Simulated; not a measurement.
## MoPd: the effect of functional

Crystal: MoPd.

```xyz
2
Lattice="1.3877 0.8012 4.6448 -1.3877 0.8012 4.6448 0.0000 -1.6023 4.6448" Properties=species:S:1:pos:R:3 pbc="T T T"
Pd    0.0000    0.0000    6.9672
Mo    0.0000    0.0000    0.0000
```

The cell comes from a database or a generator and needn't be the stable form of this composition.

Alike in all runs:

- Program: an electronic-structure code
- Task: band structure
- Potentials or basis: built-in PAW
- k mesh: 6 × 6 × 6
- Occupations: fermi-dirac, width 0.05 eV
- Spin: no spin polarisation

```csv
functional,cutoff,pressure (GPa)
LDA,420 eV (not typed: the program's choice for these potentials),?
PBEsol,420 eV (not typed: the program's choice for these potentials),-10.6
r2SCAN,500 eV (not typed: the program's choice for these potentials),-6.3
```

Task: What does the run with functional LDA give?

Result: Pressure -15.6 GPa.

Caveats: all runs use coarse meshes; the PAW data sets come from PBE, with cores solved anew for the run's functional, which leaves a small shift of forces and pressure.

Wall time of the runs with 2 atoms in the input: PBEsol band structure, 1.8 s; LDA band structure, 2.4 s; r2SCAN band structure, 4.1 s. They ran on 2 threads of Arm Neoverse V2. Each time covers all that its run computed. The hosts were shared, and the program was a development build.
